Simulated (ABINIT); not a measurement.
# Ga3Se (Pm-3m) in ABINIT: equation of state

How stiff is Ga3Se in PBEsol, and what volume does it want? The cell is scaled to several volumes.

All numbers are computed with ABINIT 10.8.3 (patched build); they aren't measurements. Logs are shortened: lines on timing, memory, paths and dates and some standing lists are left out, and cuts for length are marked. The log counts tension as positive stress, the text compression.

**1. The structure**

Symmetry: Pm-3m, No. 221, cubic system. The conventional cell has a = 4.432 Å, b = 4.432 Å, c = 4.432 Å, α = 90.00°, β = 90.00°, γ = 90.00°. Se (site symmetry m-3m) has 12 Ga at 3.13 Å as nearest neighbours. Ga (site symmetry 4/mmm) has 4 Se at 3.13 Å and 8 Ga at 3.13 Å as nearest neighbours.

The cell comes from a database or a generator and needn't be the stable form of this composition.

**2. Equation of state, PBEsol**

Input file run.abi:

```
ndtset 7
getwfk -1
scalecart1 3*0.9795861087
scalecart2 3*0.9864848297
scalecart3 3*0.9932883884
scalecart4 3*1.0000000000
scalecart5 3*1.0066227096
scalecart6 3*1.0131594038
scalecart7 3*1.0196128224

pp_dirpath "./"
pseudos "Se.upf, Ga.upf"

acell 3*1.0 Angstrom
rprim
     4.4324650000     0.0000000000     0.0000000000
     0.0000000000     4.4324650000     0.0000000000
     0.0000000000     0.0000000000     4.4324650000
ntypat 2
znucl 34 31
natom 4
typat 1 2 2 2
xred
     0.0000000000     0.0000000000     0.0000000000
     0.5000000000     0.5000000000     0.0000000000
     0.5000000000     0.0000000000     0.5000000000
     0.0000000000     0.5000000000     0.5000000000

ecut 1170.089609 eV

kptopt 1
ngkpt 6 6 6
nshiftk 1
shiftk 0.0 0.0 0.0

ixc -116133

nband 33
occopt 3
tsmear 0.05 eV

nstep 100
tolvrs 1.0e-10

iomode 3
prtwf 1
prtden 0
prteig 0
prtebands 0
```

Potentials or basis: PseudoDojo NC SR PBEsol v0.4.1 standard.

Command:

```sh
$ abinit run.abi > log 2>&1
```

run.abo:

```text
.Version 10.8.3 of ABINIT
 DATASET    1 : space group Pm -3 m (#221); Bravais cP (primitive cubic)
================================================================================
 Values of the parameters that define the memory need for DATASET  1.
     intxc =       0    ionmov =       0      iscf =       7    lmnmax =       6
     lnmax =       6     mgfft =      50  mpssoang =       3    mqgrid =    3001
     natom =       4  nloc_mem =       1    nspden =       1   nspinor =       1
    nsppol =       1      nsym =      48    n1xccc =    2501    ntypat =       2
    occopt =       3   xclevel =       2
       mpw =        7464          nfft =      125000          nkpt =          20
================================================================================
================================================================================
[... 61 lines left out ...]
 DATASET    7 : space group Pm -3 m (#221); Bravais cP (primitive cubic)
================================================================================
 Values of the parameters that define the memory need for DATASET  7.
     intxc =       0    ionmov =       0      iscf =       7    lmnmax =       6
     lnmax =       6     mgfft =      54  mpssoang =       3    mqgrid =    3001
     natom =       4  nloc_mem =       1    nspden =       1   nspinor =       1
    nsppol =       1      nsym =      48    n1xccc =    2501    ntypat =       2
    occopt =       3   xclevel =       2
       mpw =        8429          nfft =      157464          nkpt =          20
================================================================================
================================================================================

--------------------------------------------------------------------------------
------------- Echo of variables that govern the present computation ------------
--------------------------------------------------------------------------------
 -outvars: echo values of preprocessed input variables --------
            acell      1.8897261259E+00  1.8897261259E+00  1.8897261259E+00 Bohr
              amu      7.89600000E+01  6.97230000E+01
             ecut      4.30000000E+01 Hartree
           getwfk          -1
              ixc     -116133
           jdtset        1    2    3    4    5    6    7
         kptrlatt        6    0    0      0    6    0      0    0    6
          kptrlen1     4.92309312E+01
          kptrlen2     4.95776393E+01
          kptrlen3     4.99195649E+01
          kptrlen4     5.02568695E+01
          kptrlen5     5.05897061E+01
          kptrlen6     5.09182199E+01
          kptrlen7     5.12425485E+01
            natom           4
            nband          33
           ndtset           7
            ngfft1         50      50      50
            ngfft2         50      50      50
            ngfft3         50      50      50
            ngfft4         50      50      50
            ngfft5         50      50      50
            ngfft6         54      54      54
            ngfft7         54      54      54
             nkpt          20
            nstep         100
             nsym          48
           ntypat           2
           occopt           3
           prtden           0
        prtebands           0
           prteig           0
            rprim1     4.3419811413E+00  0.0000000000E+00  0.0000000000E+00
                       0.0000000000E+00  4.3419811413E+00  0.0000000000E+00
                       0.0000000000E+00  0.0000000000E+00  4.3419811413E+00
            rprim2     4.3725594807E+00  0.0000000000E+00  0.0000000000E+00
                       0.0000000000E+00  4.3725594807E+00  0.0000000000E+00
                       0.0000000000E+00  0.0000000000E+00  4.3725594807E+00
            rprim3     4.4027160165E+00  0.0000000000E+00  0.0000000000E+00
                       0.0000000000E+00  4.4027160165E+00  0.0000000000E+00
                       0.0000000000E+00  0.0000000000E+00  4.4027160165E+00
            rprim4     4.4324650000E+00  0.0000000000E+00  0.0000000000E+00
                       0.0000000000E+00  4.4324650000E+00  0.0000000000E+00
                       0.0000000000E+00  0.0000000000E+00  4.4324650000E+00
            rprim5     4.4618199285E+00  0.0000000000E+00  0.0000000000E+00
                       0.0000000000E+00  4.4618199285E+00  0.0000000000E+00
                       0.0000000000E+00  0.0000000000E+00  4.4618199285E+00
            rprim6     4.4907935968E+00  0.0000000000E+00  0.0000000000E+00
                       0.0000000000E+00  4.4907935968E+00  0.0000000000E+00
                       0.0000000000E+00  0.0000000000E+00  4.4907935968E+00
            rprim7     4.5193981488E+00  0.0000000000E+00  0.0000000000E+00
                       0.0000000000E+00  4.5193981488E+00  0.0000000000E+00
                       0.0000000000E+00  0.0000000000E+00  4.5193981488E+00
          spgroup         221
           tolvrs      1.00000000E-10
           tsmear      1.83746611E-03 Hartree
            typat      1  2  2  2
           xangst1     0.0000000000E+00  0.0000000000E+00  0.0000000000E+00
                       2.1709905706E+00  2.1709905706E+00  0.0000000000E+00
                       2.1709905706E+00  0.0000000000E+00  2.1709905706E+00
                       0.0000000000E+00  2.1709905706E+00  2.1709905706E+00
           xangst2     0.0000000000E+00  0.0000000000E+00  0.0000000000E+00
                       2.1862797403E+00  2.1862797403E+00  0.0000000000E+00
                       2.1862797403E+00  0.0000000000E+00  2.1862797403E+00
                       0.0000000000E+00  2.1862797403E+00  2.1862797403E+00
           xangst3     0.0000000000E+00  0.0000000000E+00  0.0000000000E+00
                       2.2013580082E+00  2.2013580082E+00  0.0000000000E+00
                       2.2013580082E+00  0.0000000000E+00  2.2013580082E+00
                       0.0000000000E+00  2.2013580082E+00  2.2013580082E+00
           xangst4     0.0000000000E+00  0.0000000000E+00  0.0000000000E+00
                       2.2162325000E+00  2.2162325000E+00  0.0000000000E+00
                       2.2162325000E+00  0.0000000000E+00  2.2162325000E+00
                       0.0000000000E+00  2.2162325000E+00  2.2162325000E+00
           xangst5     0.0000000000E+00  0.0000000000E+00  0.0000000000E+00
[... 24 lines left out ...]
                       4.1880724563E+00  4.1880724563E+00  0.0000000000E+00
                       4.1880724563E+00  0.0000000000E+00  4.1880724563E+00
                       0.0000000000E+00  4.1880724563E+00  4.1880724563E+00
            xcart5     0.0000000000E+00  0.0000000000E+00  0.0000000000E+00
                       4.2158088440E+00  4.2158088440E+00  0.0000000000E+00
                       4.2158088440E+00  0.0000000000E+00  4.2158088440E+00
                       0.0000000000E+00  4.2158088440E+00  4.2158088440E+00
            xcart6     0.0000000000E+00  0.0000000000E+00  0.0000000000E+00
                       4.2431849929E+00  4.2431849929E+00  0.0000000000E+00
                       4.2431849929E+00  0.0000000000E+00  4.2431849929E+00
                       0.0000000000E+00  4.2431849929E+00  4.2431849929E+00
            xcart7     0.0000000000E+00  0.0000000000E+00  0.0000000000E+00
                       4.2702123776E+00  4.2702123776E+00  0.0000000000E+00
                       4.2702123776E+00  0.0000000000E+00  4.2702123776E+00
                       0.0000000000E+00  4.2702123776E+00  4.2702123776E+00
             xred      0.0000000000E+00  0.0000000000E+00  0.0000000000E+00
                       5.0000000000E-01  5.0000000000E-01  0.0000000000E+00
                       5.0000000000E-01  0.0000000000E+00  5.0000000000E-01
                       0.0000000000E+00  5.0000000000E-01  5.0000000000E-01
            znucl       34.00000   31.00000

================================================================================

 chkinp: Checking input parameters for consistency, jdtset=   1.

 chkinp: Checking input parameters for consistency, jdtset=   2.
[... 29 lines left out ...]
 getcut: wavevector=  0.0000  0.0000  0.0000  ngfft=  50  50  50
         ecut(hartree)=     43.000   => boxcut(ratio)=   2.06435

--- Pseudopotential description ------------------------------------------------
- pspini: atom type   1  psp file is ./Se.upf
12 -116133 2 -1 1198                          pspcod,pspxc,lmax,lloc,mmax
     nproj     2     2     2

- pspini: atom type   2  psp file is ./Ga.upf
12 -116133 2 -1 1902                          pspcod,pspxc,lmax,lloc,mmax
     nproj     2     2     2

   5.64892279E+03                                ecore*ucvol(ha*bohr**3)
--------------------------------------------------------------------------------

================================================================================

--- !BeginCycle
iteration_state: {dtset: 1, }
solver: {iscf: 7, nstep: 100, nline: 4, wfoptalg: 0, }
tolerances: {tolvrs: 1.00E-10, }
...
[... 1163 lines left out ...]
-Cartesian components of stress tensor (GPa)         [Pressure= -5.1937E+00 GPa]
- sigma(1 1)=  5.19373611E+00  sigma(3 2)=  0.00000000E+00
- sigma(2 2)=  5.19373611E+00  sigma(3 1)=  0.00000000E+00
- sigma(3 3)=  5.19373611E+00  sigma(2 1)=  0.00000000E+00

== END DATASET(S) ==============================================================
================================================================================

 -outvars: echo values of variables after computation  --------
            acell      1.8897261259E+00  1.8897261259E+00  1.8897261259E+00 Bohr
           etotal1    -3.5016795614E+02
           etotal2    -3.5016728853E+02
           etotal3    -3.5016628338E+02
           etotal4    -3.5016498276E+02
           etotal5    -3.5016342384E+02
           etotal6    -3.5016163895E+02
           etotal7    -3.5015965717E+02
            fcart1    -0.0000000000E+00 -0.0000000000E+00 -0.0000000000E+00
                      -0.0000000000E+00 -0.0000000000E+00 -0.0000000000E+00
                      -0.0000000000E+00 -0.0000000000E+00 -0.0000000000E+00
                      -0.0000000000E+00 -0.0000000000E+00 -0.0000000000E+00
            fcart2    -0.0000000000E+00 -0.0000000000E+00 -0.0000000000E+00
                      -0.0000000000E+00 -0.0000000000E+00 -0.0000000000E+00
                      -0.0000000000E+00 -0.0000000000E+00 -0.0000000000E+00
                      -0.0000000000E+00 -0.0000000000E+00 -0.0000000000E+00
            fcart3    -0.0000000000E+00 -0.0000000000E+00 -0.0000000000E+00
                      -0.0000000000E+00 -0.0000000000E+00 -0.0000000000E+00
[... 66 lines left out ...]
                       2.2162325000E+00  2.2162325000E+00  0.0000000000E+00
                       2.2162325000E+00  0.0000000000E+00  2.2162325000E+00
                       0.0000000000E+00  2.2162325000E+00  2.2162325000E+00
           xangst5     0.0000000000E+00  0.0000000000E+00  0.0000000000E+00
                       2.2309099643E+00  2.2309099643E+00  0.0000000000E+00
                       2.2309099643E+00  0.0000000000E+00  2.2309099643E+00
                       0.0000000000E+00  2.2309099643E+00  2.2309099643E+00
           xangst6     0.0000000000E+00  0.0000000000E+00  0.0000000000E+00
                       2.2453967984E+00  2.2453967984E+00  0.0000000000E+00
                       2.2453967984E+00  0.0000000000E+00  2.2453967984E+00
                       0.0000000000E+00  2.2453967984E+00  2.2453967984E+00
           xangst7     0.0000000000E+00  0.0000000000E+00  0.0000000000E+00
                       2.2596990744E+00  2.2596990744E+00  0.0000000000E+00
                       2.2596990744E+00  0.0000000000E+00  2.2596990744E+00
                       0.0000000000E+00  2.2596990744E+00  2.2596990744E+00
             xred      0.0000000000E+00  0.0000000000E+00  0.0000000000E+00
                       5.0000000000E-01  5.0000000000E-01  0.0000000000E+00
                       5.0000000000E-01  0.0000000000E+00  5.0000000000E-01
                       0.0000000000E+00  5.0000000000E-01  5.0000000000E-01
 Calculation completed.
```

Wall time 21 min (1 thread of Arm Neoverse V1, shared host); peak memory 0.21 GiB.

What came out:

```yaml
Equilibrium_volume: "19.96 Å³/atom (rough: see the caveat)"
Bulk_modulus: 51 GPa (rough)
```

Energy against volume, from the lowest point:
| volume (Å³/atom) | energy (meV/atom) |
| --- | --- |
| 20.465 | 0.00 |
| 20.900 | 4.54 |
| 21.335 | 11.38 |
| 21.771 | 20.23 |
| 22.206 | 30.83 |
| 22.642 | 42.97 |
| 23.077 | 56.46 |

Caveat: pressures at fixed basis lie under the slope of the energies; the minimum lies near or beyond the end of the volumes run.
